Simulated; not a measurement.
# C: relaxing cell and atoms, phonons and elastic constants

Aim: for C, 3 runs in a chain (relaxing cell and atoms, phonons and elastic constants).

Program: an electronic-structure code. Level of theory: DFT r2SCAN, scalar-relativistic, plane waves, PAW. These are calculated values, not measurements.

**Experimental background.**

“Orientation Dependence of Cathodoluminescence and Photoluminescence Spectroscopy of Defects in Chemical-Vapor-Deposited Diamond Microcrystal”, 2020, pmc:7730111 reports, for a bulk crystal of C at 300 K: Raman line 1330.6 cm⁻¹.

From “Equation of state of cubic boron nitride at high pressures and temperatures”, 2007, arxiv:cond-mat/0702656, for a bulk crystal of C: bulk modulus 442 ± 5 GPa.

From “Characterization of the Materials Synthesized by High Pressure-High Temperature Treatment of a Polymer Derived t-BC2N Ceramic”, 2011, pmc:5448883, for a powder of C: lattice constant a 3.567 Å.

How close the calculation comes is told below.

### 1 The starting structure

Symmetry: Fd-3m, No. 227, cubic system. Conventional cell: a = 3.567 Å, b = 3.567 Å, c = 3.567 Å, α = 90.00°, β = 90.00°, γ = 90.00°. C (site symmetry -43m) is surrounded by 4 C at 1.54 Å.

Coordinates:

```xyz
2
Lattice="0.0000 1.7835 1.7835 1.7835 0.0000 1.7835 1.7835 1.7835 0.0000" Properties=species:S:1:pos:R:3 pbc="T T T"
C     0.0000    0.0000    0.0000
C     0.8918    0.8918    0.8918
```

### 2 Relaxing cell and atoms: C, no spin

File input.yaml:

```yaml
crystal:
  lattice:
    - [0.0, 1.7835, 1.7835]
    - [1.7835, 0.0, 1.7835]
    - [1.7835, 1.7835, 0.0]
  atoms:
    - { symbol: C, position: [0.0, 0.0, 0.0] }
    - { symbol: C, position: [0.25, 0.25, 0.25] }
scf:
  occupations: { method: fixed }
output:
  forces: true
  stress: true
  eigenvalues: true
hamiltonian:
  xc: r2scan
kpoints:
  mp_grid: { grid: [10, 10, 10] }
relax:
  f_tol: 0.002
  cell: { stress_tol: 0.02 }
```

The run is started by

```
dft run input.yaml --threads 8 --pin off --max-ram 24576MiB --backend cpu --events-out ev --progress --plain --runs-dir out
```

The log of the run (excerpt; [...] marks lines left out):

```text
Warning: RAYON_NUM_THREADS=8 ignored (pool sized by the plan → 8); use --threads N
[...]
Pseudopotentials: kind: paw
Pseudopotential: C, paw, valence charge 4, recommended cutoff 500 eV (meta_gga), C.paw
Functional definition: r2SCAN
[...]
Crystal: 2 atoms, lattice volume = 11.346 Å³
Basis set: ecut = 500 eV, 283 PW (Γ), exchange–correlation on 80×80×80 points (64 copies of the dense FFT grid, shifted against one another)
Bands: 8, of which v1, the nominal top of the filled ones, is band 4 counted from 1 (3 counted from 0)
Symmetry: 48 space group operations
Space group: Fd-3m (ITA 227), of the structure as read, at distance tolerance 2.2e-5 Å
k-points: 47 of 1000
[...]
SCF iter   1: F=—  HF=-503.055175 eV  |F-HF|=—  |Δ(HF+E_count)|=         —  Δρ=8.87e-3  dr2=2.39e-3  dr2_τ=3.81e-1  ethr=1.77e-3  ⟨swp⟩=4.0  Hψ=2264  notcnv=0  defer=66
[...]
relax step   1: F+E_penalty+E_count = -503.11094230 eV  Δ(F+E_penalty+E_count) = +0.000e0 eV  max|allowed force component| = 6.245e-17 eV/Å  Δτ_max = 0.0000 Å  P = -2.517 GPa  Ω = 11.346 Å³  (6 SCF iters, dr2 threshold 1.00e-7 eV, accepted)
[...]
relax step   3: F+E_penalty+E_count = -503.11147680 eV  Δ(F+E_penalty+E_count) = -8.785e-5 eV  max|allowed force component| = 6.476e-17 eV/Å  Δτ_max = 0.0000 Å  P = +0.004 GPa  Ω = 11.282 Å³  energy of the carried Pulay correction = +3.030e-5 eV  (3 SCF iters, dr2 threshold 2.00e-7 eV, accepted)
[...]
relax step   4: F+E_penalty+E_count = -503.11145521 eV  Δ(F+E_penalty+E_count) = +2.159e-5 eV  max|allowed force component| = 2.035e-16 eV/Å  Δτ_max = 0.0000 Å  P = +0.003 GPa  Ω = 11.282 Å³  stress off target by 3.30e-3 GPa  SCF on the basis re-selected at this cell (its energy is not [...]
SCF converged after 4 iterations
Free energy (F): -503.111455 eV
[...]
E sigma→0 (E₀):  -503.111455 eV
Fermi energy:    13.386908 eV
[...]
--- Forces (eV/Å), atoms counted from 1 ---
  atom   1  C      0.00000000     0.00000000    -0.00000000
  atom   2  C     -0.00000000    -0.00000000     0.00000000
[...]
--- Stress (GPa, compression-positive) ---
        0.003304      -0.000000      -0.000000
       -0.000000       0.003304      -0.000000
       -0.000000      -0.000000       0.003304
  P = ⅓ Tr σ = 0.0033 GPa (0.033 kbar)
--- Band table (eV; the first three rows and the last of 47) ---
  k-point 0: bands = ["-9.3611", "13.3869", "13.3869", "13.3869", "19.2824", "19.2824", "19.2824", "27.2901"]
[...]
--- Relaxed structure (3 steps of the walk, 3 accepted, 1 SCFs on fresh bases) ---
  F+E_penalty+E_count = -503.11145521 eV   max|allowed force component| = 2.035e-16 eV/Å   (the final SCF, on the basis selected at the relaxed cell)
  cell:  # Å, volume = 11.2822 Å³
    - [-5.09537203289559e-35, 1.7801423691455542, 1.7801423691455542]
    - [1.7801423691455542, -6.46873402613698e-35, 1.7801423691455542]
    - [1.7801423691455542, 1.7801423691455542, -9.951898501749201e-37]
  atoms:
    - { symbol: C, position: [-9.280045113304067e-36, 9.280045113304067e-36, -2.8121348828194124e-37] }
    - { symbol: C, position: [0.25, 0.25, 0.25] }
```

Wall time 1.4 s (8 threads of Arm Neoverse V1, shared host); peak memory 0.3 GiB.

Relaxation path:

| step | E - E(step 1) (eV/cell) | largest force component (eV/Å) | pressure (GPa) | volume (Å³) |
| --- | --- | --- | --- | --- |
| 1 | 0.0000 | 0.0000 | -2.52 | 11.35 |
| 2 | -0.0004 | 0.0000 | -0.98 | 11.31 |
| 3 | -0.0005 | 0.0000 | 0.00 | 11.28 |
| 4 | -0.0005 | 0.0000 | 0.00 | 11.28 |

Step 1 is the start. Step 4 repeats the geometry before it on a plane-wave basis chosen anew for that cell, so its energy need not be comparable with the rows above.

Lengths and angles in the start's conventional setting:

|  | before | after | change |
| --- | --- | --- | --- |
| a (Å) | 3.567 | 3.560 | -0.2 % |
| b (Å) | 3.567 | 3.560 | -0.2 % |
| c (Å) | 3.567 | 3.560 | -0.2 % |
| volume (Å³/atom) | 5.67 | 5.64 | -0.6 % |
| shortest distance (Å) | 1.545 | 1.542 | -0.2 % |
| space group (0.01 Å) | Fd-3m | Fd-3m | same |

Forces and stress were held to the start's 48 operations: a distortion of lower symmetry was not tested.

### 3 Phonons

It takes the final geometry of step 2.

File input.yaml:

```yaml
crystal:
  lattice:
    - [0.0, 1.7801423691, 1.7801423691]
    - [1.7801423691, 0.0, 1.7801423691]
    - [1.7801423691, 1.7801423691, 0.0]
  atoms:
    - { symbol: C, position: [0.0, 0.0, 0.0] }
    - { symbol: C, position: [0.25, 0.25, 0.25] }
scf:
  occupations: { method: fixed }
output: {}
hamiltonian:
  xc: r2scan
kpoints:
  mp_grid: { grid: [10, 10, 10] }
phonons:
  method: dfpt
  dielectric: true
  rigid_motions: translations
```

The run is started by

```
dft run input.yaml --threads 8 --pin off --max-ram 24576MiB --backend cpu --events-out ev --progress --plain --runs-dir out
```

The log of the run (excerpt; [...] marks lines left out):

```text
Warning: RAYON_NUM_THREADS=8 ignored (pool sized by the plan → 8); use --threads N
[...]
[... 3 set-up lines as earlier in the session ...]
[...]
Crystal: 2 atoms, lattice volume = 11.282 Å³
Basis set: ecut = 500 eV, 283 PW (Γ), exchange–correlation on 100×100×100 points (125 copies of the dense FFT grid, shifted against one another)
Bands: 8, of which v1, the nominal top of the filled ones, is band 4 counted from 1 (3 counted from 0)
[... 1 set-up line as earlier in the session ...]
k-points: 171 of 1000 (irreducible under 4 space group operations, time reversal used)
[...]
SCF iter   1: F=—  HF=-503.055140 eV  |F-HF|=—  |Δ(HF+E_count)|=         —  Δρ=8.87e-3  dr2=2.39e-3  dr2_τ=3.87e-1  ethr=1.77e-3  ⟨swp⟩=4.0  Hψ=8204  notcnv=0  defer=255
[...]
NSCF: frozen V_eff on 2 k-points
[...]
    site 0:
         0.00000    0.00000    0.00000
        -0.00000    0.00000   -0.00000
         0.00000    0.00000    0.00000
    site 1:
        -0.00000   -0.00000   -0.00000
         0.00000    0.00000    0.00000
        -0.00000   -0.00000    0.00000
  Z* charge neutrality: 1.543e-4 e pre-enforcement
  solved inside a basis spanned on kpoints, on 10×10×10 k-points, its susceptibility summed on 14×14×14: ε∞ is read to err by 1.5e-2, Z* by 4.1e-3 e (field_mesh: kpoints solves on kpoints)
  optical modes at Γ without the LO–TO term, one row a degenerate level:
      ω (cm⁻¹)  modes    IR ((D/Å)²/amu)
       1323.99      3             0.0000
  optical modes at Γ + LO–TO along q̂ = [1.0000, 0.0000, 0.0000]:
      ω (cm⁻¹)  modes    IR ((D/Å)²/amu)
       1323.99      3             0.0000
  optical modes at Γ + LO–TO along q̂ = [0.0000, 1.0000, 0.0000]:
      ω (cm⁻¹)  modes    IR ((D/Å)²/amu)
       1323.99      3             0.0000
  optical modes at Γ + LO–TO along q̂ = [0.0000, 0.0000, 1.0000]:
      ω (cm⁻¹)  modes    IR ((D/Å)²/amu)
       1323.99      3             0.0000
```

Wall time 5.5 s (8 threads of Arm Neoverse V1, shared host); peak memory 0.54 GiB.

The optical modes at Γ, the three translations left out and without the macroscopic field of LO modes (i: imaginary):

| cm⁻¹ | modes | IR intensity ((D/Å)²/amu) |
| --- | --- | --- |
| 1324 | 3 | 0.00 |

Born effective charges (e), diagonal parts, one row a distinct site:

| atom | Z*xx | Z*yy | Z*zz | mean |
| --- | --- | --- | --- | --- |
| C1 | 0.00 | 0.00 | 0.00 | 0.00 |

### 4 Elastic constants

It takes the final geometry of step 2.

input.yaml: that of step 3 with these lines changed.

```diff
@@ -10,3 +10,4 @@
   occupations: { method: fixed }
-output: {}
+output:
+  stress: true
 hamiltonian:
@@ -15,5 +16,4 @@
   mp_grid: { grid: [10, 10, 10] }
-phonons:
-  method: dfpt
-  dielectric: true
-  rigid_motions: translations
+elastic:
+  mode: relaxed_ion
+  stencil: two_point
```

The run is started by

```
dft run input.yaml --threads 8 --pin off --max-ram 24576MiB --backend cpu --events-out ev --progress --plain --runs-dir out
```

The log of the run (excerpt; [...] marks lines left out):

```text
Warning: RAYON_NUM_THREADS=8 ignored (pool sized by the plan → 8); use --threads N
[...]
[... 3 set-up lines as earlier in the session ...]
[...]
Crystal: 2 atoms, lattice volume = 11.282 Å³
Basis set: ecut = 500 eV, 283 PW (Γ), exchange–correlation on 80×80×80 points (64 copies of the dense FFT grid, shifted against one another)
Bands: 8, of which v1, the nominal top of the filled ones, is band 4 counted from 1 (3 counted from 0)
[... 2 set-up lines as earlier in the session ...]
k-points: 47 of 1000
[...]
SCF iter   1: F=—  HF=-503.055144 eV  |F-HF|=—  |Δ(HF+E_count)|=         —  Δρ=8.87e-3  dr2=2.39e-3  dr2_τ=3.87e-1  ethr=1.77e-3  ⟨swp⟩=4.0  Hψ=2264  notcnv=0  defer=67
[...]
  moduli (Voigt/Reuss/Hill, GPa): K = 450.72/450.72/450.72   G = 550.40/546.66/548.53   E = 1170.68   ν = 0.067
  mechanically stable: yes (min eigenvalue of sym C = 586.84 GPa)
  strain η (Voigt 11):  stress-route row diagonal C_11 = 1111.71 GPa, energy-path curvature d²(F+E_count+ΔE)/dδ²/Ω₀ = 1111.79 GPa
         δ    σ_11 (GPa)             F (eV)   n_scf  n_hpsi   n_pw
    -2.000e-3      -2.2341        -503.1112927       6   14951    302   relax 0 steps, max|allowed force component| 2.08e-16 eV/Å
     2.000e-3       2.2128        -503.1112949       5   13163    302   relax 0 steps, max|allowed force component| 2.08e-16 eV/Å
  strain η (Voigt 23):  stress-route row diagonal C_44 = 586.84 GPa, energy-path curvature d²(F+E_count+ΔE)/dδ²/Ω₀ = 586.66 GPa
         δ    σ_23 (GPa)             F (eV)   n_scf  n_hpsi   n_pw
    -2.000e-3      -1.1737        -503.1113688       2   15182    302   relax 3 steps, max|allowed force component| 5.02e-8 eV/Å
     2.000e-3       1.1737        -503.1113688       2   15161    302   relax 2 steps, max|allowed force component| 5.48e-8 eV/Å
```

Wall time 3.7 s (8 threads of Arm Neoverse V1, shared host); peak memory 0.34 GiB.

What follows for a polycrystal (Hill averages; density 3.536 g/cm³):

| quantity | value |
| --- | --- |
| bulk modulus B | 450.7 GPa |
| shear modulus G | 548.5 GPa |
| B/G | 0.82 |
| universal anisotropy index | 0.03 |
| sound speeds v_l, v_t | 18285, 12456 m/s |
| Debye temperature Θ | 2271 K |

Young's modulus by Cartesian direction:

| direction | E (GPa) |
| --- | --- |
| (1, 0, 0) | 1088 |
| (0, 1, 0) | 1088 |
| (0, 0, 1) | 1088 |
| (1, 1, 0) | 1190 |
| (1, 0, 1) | 1190 |
| (0, 1, 1) | 1190 |
| (1, 1, 1) | 1228 |

### 5 Summary of results

```
step  volume (Å³/atom)  pressure (GPa)  energy (eV)  gap on the mesh (eV)   time
   2              5.64             0.0     -503.111                  4.41  1.4 s
```

| quantity | value |
| --- | --- |
| relaxed cell, step 2 (conventional) | a = 3.560 Å, b = 3.560 Å, c = 3.560 Å, α = 90.00°, β = 90.00°, γ = 90.00° |
| optical modes at Γ | 1324 cm⁻¹ |
| ε∞, principal values | 5.78 |
| ε0 with the ions free | 5.8 |
| mean Born charges | C +0.00 e |
| C11, C12, C44 (relaxed-ion) | 1112, 120, 587 GPa |
| B, G, E (Hill) (relaxed-ion) | 451, 549, 1171 GPa |
| Poisson ratio (relaxed-ion) | 0.07 |
| Debye temperature | 2271 K |

What this shows: No zone-centre mode is imaginary. That tests stability at Γ alone. The ions give 0 % of the static dielectric constant. Measured lines, each beside the nearest calculated frequency (matched by position alone): 1331 measured, 1324 calculated cm⁻¹; the first is 1330.6 cm⁻¹ (300 K; “Orientation Dependence of Cathodoluminescence and Photoluminescence Spectroscopy of Defects in Chemical-Vapor-Deposited Diamond Microcrystal”, 2020, pmc:7730111). It is stable against strain: the least eigenvalue of C is 587 GPa. By Pugh's rule of thumb B/G = 0.82 (under 1.75) points to a brittle solid; the elastic response is close to isotropic. Against the measured bulk modulus of C, 442 GPa (quoted in “Equation of state of cubic boron nitride at high pressures and temperatures”, 2007, arxiv:cond-mat/0702656), the calculated 451 GPa is off by +2.0 %. 3 values of this kind are on record (442 to 444.8 GPa); this one was drawn at random among those near their median, those with a stated uncertainty first. The run is for a static lattice at zero temperature. Against the measured lattice constant a of C, 3.567 Å (powder; quoted in “Characterization of the Materials Synthesized by High Pressure-High Temperature Treatment of a Polymer Derived t-BC2N Ceramic”, 2011, pmc:5448883), the calculated 3.560 Å is off by -0.2 %. That is the cell relaxed with r2SCAN, without thermal expansion or zero-point motion.

The gaps are Kohn-Sham values of a semilocal functional, not quasiparticle or optical gaps. Such gaps usually fall short of the measured ones.
